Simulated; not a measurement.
# CH₅AlBNO: single points with varied inputs, part 2 of 2

Gaussian basis; the settings change from run to run. Earlier steps stand in the parts before.

## 6. SVWN5/x2c-TZVPPall

Options: density fitting with def2-universal-jkfit.

The input, in.yaml:

```yaml
crystal:
  periodic: [false, false, false]
  atoms:
    - {symbol: B, position_ang: [0.245453, 1.320551, 0.921842]}
    - {symbol: N, position_ang: [-0.091655, 0.017365, 0.566631]}
    - {symbol: Al, position_ang: [-0.491084, -1.702752, 0.600968]}
    - {symbol: C, position_ang: [-0.343008, -0.465977, -0.852466]}
    - {symbol: O, position_ang: [0.789750, -0.503120, -1.663138]}
    - {symbol: H, position_ang: [0.417287, 1.601401, 2.075931]}
    - {symbol: H, position_ang: [0.358800, 2.164601, 0.067369]}
    - {symbol: H, position_ang: [-0.645102, -2.964883, 1.522569]}
    - {symbol: H, position_ang: [-1.167941, 0.082603, -1.313998]}
    - {symbol: H, position_ang: [1.010500, 0.399211, -1.922808]}
basis:
  gaussian: {orbitals: x2c-TZVPPall, fitting: {mean_field: def2-universal-jkfit}}
hamiltonian: {xc: {name: SVWN5}}
output: {forces: true}
```

Command:

```console
dft run in.yaml --threads 2 --pin off --events-out ev --progress --plain --max-ram 4352MiB
```

The log of the run (excerpt; [...] marks lines left out):

```text
Functional definition: SVWN5
  name "SVWN5"
  cite "Dirac, Proc. Camb. Phil. Soc. 26, 376 (1930) doi:10.1017/S0305004100016108"
  cite "Slater, Phys. Rev. 81, 385 (1951) doi:10.1103/PhysRev.81.385"
  cite "Vosko, Wilk & Nusair, Can. J. Phys. 58, 1200 (1980) doi:10.1139/p80-159"
[...]
522 factors; integrals over basis functions are off by at most 1.1e0 eV
[...]
mean field -11871.79528618 eV, -436.2804297752 hartree, gradient 7.7e-5 eV, S^2 0.000000; 0 other end points of the search recorded, 0 dependent functions left out
[...]
reference -11871.79533250 eV, -436.2804314776 hartree; 22, 22 occupied and 214, 214 virtual orbitals, 522 factors
Total energy: -11871.79533250 eV, -436.2804314776 hartree
Relativity: scalar
Atom 0 at     0.245453     1.320551     0.921842 Å, force    -0.079427    -0.334207    -0.086194 eV/Å
Atom 1 at    -0.091655     0.017365     0.566631 Å, force     0.045485     0.195110    -0.052355 eV/Å
Atom 2 at    -0.491084    -1.702752     0.600968 Å, force    -0.018292     0.020966    -0.102453 eV/Å
Atom 3 at    -0.343008    -0.465977    -0.852466 Å, force     0.494327    -0.028907     0.034528 eV/Å
Atom 4 at     0.789750    -0.503120    -1.663138 Å, force    -0.341285    -0.555677     0.390693 eV/Å
Atom 5 at     0.417287     1.601401     2.075931 Å, force     0.017422     0.006516     0.143609 eV/Å
Atom 6 at     0.358800     2.164601     0.067369 Å, force     0.003968     0.073603    -0.156409 eV/Å
Atom 7 at    -0.645102    -2.964883     1.522569 Å, force     0.005141    -0.081120     0.089571 eV/Å
Atom 8 at    -1.167941     0.082603    -1.313998 Å, force    -0.259154     0.152656    -0.094629 eV/Å
Atom 9 at     1.010500     0.399211    -1.922808 Å, force     0.131815     0.551060    -0.166359 eV/Å
Dipole moment:    -0.235918    -0.296564     0.018627 e Å
```

Wall time 2.6 s (2 threads of Arm Neoverse V1, shared host); peak memory 0.27 GiB.

Largest force 0.760 eV/Å, dipole 1.82 D.

## 7. wB97M-V/def2-mTZVPP

This run has a point charge of 1.00 e beside it, relativity set to scalar.

Edit in.yaml of step 6 so:

```diff
@@ -14,4 +14,4 @@
 basis:
-  gaussian: {orbitals: x2c-TZVPPall, fitting: {mean_field: def2-universal-jkfit}}
-hamiltonian: {xc: {name: SVWN5}}
+  gaussian: {orbitals: def2-mTZVPP, point_charges: [{charge: 1.00, position_ang: [3.550, 0.892, 0.726]}]}
+hamiltonian: {xc: {name: wB97M-V}, pseudopotentials: {relativity: scalar}}
 output: {forces: true}
```

The command is unchanged.

The log of the run (excerpt; [...] marks lines left out):

```text
Functional definition: wB97M-V
  name "wB97M-V"
  cite "Mardirossian & Head-Gordon, J. Chem. Phys. 144, 214110 (2016) doi:10.1063/1.4952647"
  cite "Becke, J. Chem. Phys. 107, 8554 (1997) doi:10.1063/1.475007"
  cite "Vydrov & Van Voorhis, J. Chem. Phys. 133, 244103 (2010) doi:10.1063/1.3521275"
  # Of w^i u^j: cxij and so on, Table III.
[...]
  gx(w, u) = 1 - cx + cx01*u + cx10*w
  gss(w, u) = css00 + css04*u^4 + css10*w + css20*w^2 + css43*w^4*u^3
  gos(w, u) = cos00 + cos10*w + (cos20 + cos21*u)*w^2 + (cos60 + cos61*u)*w^6
[...]
      + integral(e_c_pw_mod_opposite_spin*gos(b97_w_opposite, b97_u_opposite)) + vv10(b, c)
1184 factors; their error is unknown
300 factors; integrals over basis functions are off by at most 9.2e-6 eV
[...]
Relativity: scalar
Atom 0 at     0.245453     1.320551     0.921842 Å, force    -0.249904    -0.060621     0.013212 eV/Å
Atom 1 at    -0.091655     0.017365     0.566631 Å, force     0.729057     0.964675     0.271879 eV/Å
Atom 2 at    -0.491084    -1.702752     0.600968 Å, force    -0.517192    -0.948233     0.095589 eV/Å
Atom 3 at    -0.343008    -0.465977    -0.852466 Å, force    -0.658224    -0.234543     0.031265 eV/Å
Atom 4 at     0.789750    -0.503120    -1.663138 Å, force     0.739153     0.100122     0.003033 eV/Å
Atom 5 at     0.417287     1.601401     2.075931 Å, force     0.144194    -0.047425    -0.040792 eV/Å
Atom 6 at     0.358800     2.164601     0.067369 Å, force     0.153864    -0.068773    -0.010199 eV/Å
Atom 7 at    -0.645102    -2.964883     1.522569 Å, force     0.092841     0.247892    -0.153552 eV/Å
Atom 8 at    -1.167941     0.082603    -1.313998 Å, force     0.100951    -0.028618     0.067841 eV/Å
Atom 9 at     1.010500     0.399211    -1.922808 Å, force    -0.171907     0.085109    -0.257899 eV/Å
Dipole moment:    -0.676036    -0.571068    -0.010248 e Å
```

Run time: 12 s. Hardware: 2 threads of Arm Neoverse V1, shared host; peak memory 0.41 GiB.

Largest force 1.239 eV/Å, dipole 4.25 D.

## 8. r2SCANh/cc-pVTZ

This run has a point charge of -1.00 e beside it, high accuracy, the search for lower states set to light.

Edit in.yaml of step 7 so:

```diff
@@ -14,4 +14,6 @@
 basis:
-  gaussian: {orbitals: def2-mTZVPP, point_charges: [{charge: 1.00, position_ang: [3.550, 0.892, 0.726]}]}
-hamiltonian: {xc: {name: wB97M-V}, pseudopotentials: {relativity: scalar}}
+  gaussian: {orbitals: cc-pVTZ, point_charges: [{charge: -1.00, position_ang: [5.315, 0.582, -0.517]}]}
+hamiltonian: {xc: {name: r2SCANh}}
+accuracy: high
+scf: {lower_state_search: light}
 output: {forces: true}
```

Same command.

The log of the run (excerpt; [...] marks lines left out):

```text
Functional definition: r2SCANh
  name "r2SCANh"
  cite "Bursch, Neugebauer, Ehlert & Grimme, J. Chem. Phys. 156, 134105 (2022) doi:10.1063/5.0086040"
  cite "Furness, Kaplan, Ning, Perdew & Sun, J. Phys. Chem. Lett. 11, 8208 (2020) doi:10.1021/acs.jpclett.0c02405"
  cite "Furness, Kaplan, Ning, Perdew & Sun, J. Phys. Chem. Lett. 11, 9248 (2020) doi:10.1021/acs.jpclett.0c03077"
  parent r2scan
[...]
3997 factors; integrals over basis functions are off by at most 3.5e-9 eV
[...]
mean field -11925.93355025 eV, -438.2699742836 hartree, gradient 5.4e-8 eV, S^2 0.000000; 0 other end points of the search recorded, 0 dependent functions left out
[...]
reference -11925.93355123 eV, -438.2699743195 hartree; 22, 22 occupied and 202, 202 virtual orbitals, 3997 factors
Total energy: -11925.93355123 eV, -438.2699743195 hartree
Atom 0 at     0.245453     1.320551     0.921842 Å, force     0.212105     0.175610    -0.035064 eV/Å
Atom 1 at    -0.091655     0.017365     0.566631 Å, force    -0.189946    -0.063221     0.213479 eV/Å
Atom 2 at    -0.491084    -1.702752     0.600968 Å, force     0.231934    -0.024508     0.013279 eV/Å
Atom 3 at    -0.343008    -0.465977    -0.852466 Å, force     0.038852     0.091584    -0.367645 eV/Å
Atom 4 at     0.789750    -0.503120    -1.663138 Å, force    -0.266813    -0.012649    -0.018509 eV/Å
Atom 5 at     0.417287     1.601401     2.075931 Å, force    -0.069355    -0.015905    -0.052757 eV/Å
Atom 6 at     0.358800     2.164601     0.067369 Å, force    -0.072488    -0.060434     0.075915 eV/Å
Atom 7 at    -0.645102    -2.964883     1.522569 Å, force    -0.045147    -0.028883     0.042267 eV/Å
Atom 8 at    -1.167941     0.082603    -1.313998 Å, force     0.001171     0.020508     0.027158 eV/Å
Atom 9 at     1.010500     0.399211    -1.922808 Å, force     0.170959    -0.087386     0.108871 eV/Å
Dipole moment:    -0.026116    -0.228229    -0.027888 e Å
```

Run time: 46 s. Hardware: 2 threads of Arm Neoverse V1, shared host; peak memory 1.5 GiB.

Largest force 0.381 eV/Å, dipole 1.11 D.

## 9. BLYP/pcseg-2

This run has atoms shaken by 0.08 Å, D3(BJ) dispersion.

The input, in.yaml:

```yaml
crystal:
  periodic: [false, false, false]
  atoms:
    - {symbol: B, position_ang: [0.189049, 1.332043, 0.952125]}
    - {symbol: N, position_ang: [-0.067221, -0.028993, 0.660838]}
    - {symbol: Al, position_ang: [-0.496041, -1.667037, 0.612326]}
    - {symbol: C, position_ang: [-0.401640, -0.533650, -0.899189]}
    - {symbol: O, position_ang: [0.881015, -0.588156, -1.663351]}
    - {symbol: H, position_ang: [0.399208, 1.649185, 2.033119]}
    - {symbol: H, position_ang: [0.269796, 2.113365, -0.132159]}
    - {symbol: H, position_ang: [-0.583697, -2.976958, 1.571204]}
    - {symbol: H, position_ang: [-1.202798, 0.232053, -1.296100]}
    - {symbol: H, position_ang: [1.093807, 0.310205, -1.851394]}
basis:
  gaussian: {orbitals: pcseg-2}
hamiltonian: {xc: {name: BLYP}, dispersion: d3bj}
output: {forces: true}
```

The command is unchanged.

The log of the run (excerpt; [...] marks lines left out):

```text
Functional definition: BLYP
  name "BLYP"
  cite "Becke, Phys. Rev. A 38, 3098 (1988) doi:10.1103/PhysRevA.38.3098"
  cite "Lee, Yang & Parr, Phys. Rev. B 37, 785 (1988) doi:10.1103/PhysRevB.37.785"
[...]
1164 factors; their error is unknown
[...]
mean field -11928.34075778 eV, -438.3584375285 hartree, gradient 1.1e-5 eV, S^2 0.000000; 0 other end points of the search recorded, 0 dependent functions left out
[...]
reference -11928.34117458 eV, -438.3584528459 hartree; 22, 22 occupied and 202, 202 virtual orbitals, 1164 factors
Total energy: -11928.75821388 eV, -438.3737787573 hartree
Atom 0 at     0.189049     1.332043     0.952125 Å, force     0.061782    -0.310904    -3.131137 eV/Å
Atom 1 at    -0.067221    -0.028993     0.660838 Å, force     0.163627     2.378901    -0.439331 eV/Å
Atom 2 at    -0.496041    -1.667037     0.612326 Å, force    -0.471300    -2.763247     0.782978 eV/Å
Atom 3 at    -0.401640    -0.533650    -0.899189 Å, force     0.539174     1.789841    -0.634424 eV/Å
Atom 4 at     0.881015    -0.588156    -1.663351 Å, force    -2.322721    -1.454126     0.989521 eV/Å
Atom 5 at     0.399208     1.649185     2.033119 Å, force     0.150588     0.612430     1.135832 eV/Å
Atom 6 at     0.269796     2.113365    -0.132159 Å, force    -0.162516    -0.834926     1.818387 eV/Å
Atom 7 at    -0.583697    -2.976958     1.571204 Å, force    -0.030156     0.433211    -0.461168 eV/Å
Atom 8 at    -1.202798     0.232053    -1.296100 Å, force     1.589530    -1.468905     0.321300 eV/Å
Atom 9 at     1.093807     0.310205    -1.851394 Å, force     0.481991     1.617725    -0.381957 eV/Å
Dipole moment:    -0.293812    -0.240006     0.088700 e Å
```

Wall time 4.5 s (2 threads of Arm Neoverse V1, shared host); peak memory 0.25 GiB.

Largest force 3.147 eV/Å, dipole 1.87 D.

## 10. All runs side by side

```
              level  charge  multiplicity               geometry  functions  energy (eV)   time
   wPBEh/cc-pVTZ-DK       0             1                relaxed        224   -11936.296   34 s
   B2PLYP/def2-TZVP       0             3                relaxed        191   -11918.799   98 s
revPBE0/aug-cc-pVTZ       0             1  relaxed, point charge        349   -11926.608   20 s
 wB97M-V/def2-mTZVP       0             1                 scaled        118   -11926.603  7.5 s
 SVWN5/x2c-TZVPPall       0             1                relaxed        236   -11871.795  2.6 s
wB97M-V/def2-mTZVPP       0             1  relaxed, point charge        133   -11941.219   12 s
    r2SCANh/cc-pVTZ       0             1  relaxed, point charge        224   -11925.934   46 s
       BLYP/pcseg-2       0             1                 shaken        224   -11928.758  4.5 s
```

## 11. Summary of results

This closing draws on all 2 parts.

| quantity | value |
| --- | --- |
| runs | 8 |
| quickest | SVWN5/x2c-TZVPPall, 2.6 s |
| slowest | B2PLYP/def2-TZVP, 98 s |
| spread of total energies, same state and geometry | 64.5 eV |

**Reading.** Run time spans a factor of 37, from SVWN5/x2c-TZVPPall to B2PLYP/def2-TZVP. The jobs differ in tasks and options as well as level. The totals spread over 65 eV; they can't be compared across methods or bases. At the PBE0-D4/def2-TZVP geometry and in the same state, runs without warnings or point charges leave forces up to 0.76 eV/Å (SVWN5/x2c-TZVPPall), against 3.1 eV/Å where the atoms were moved.
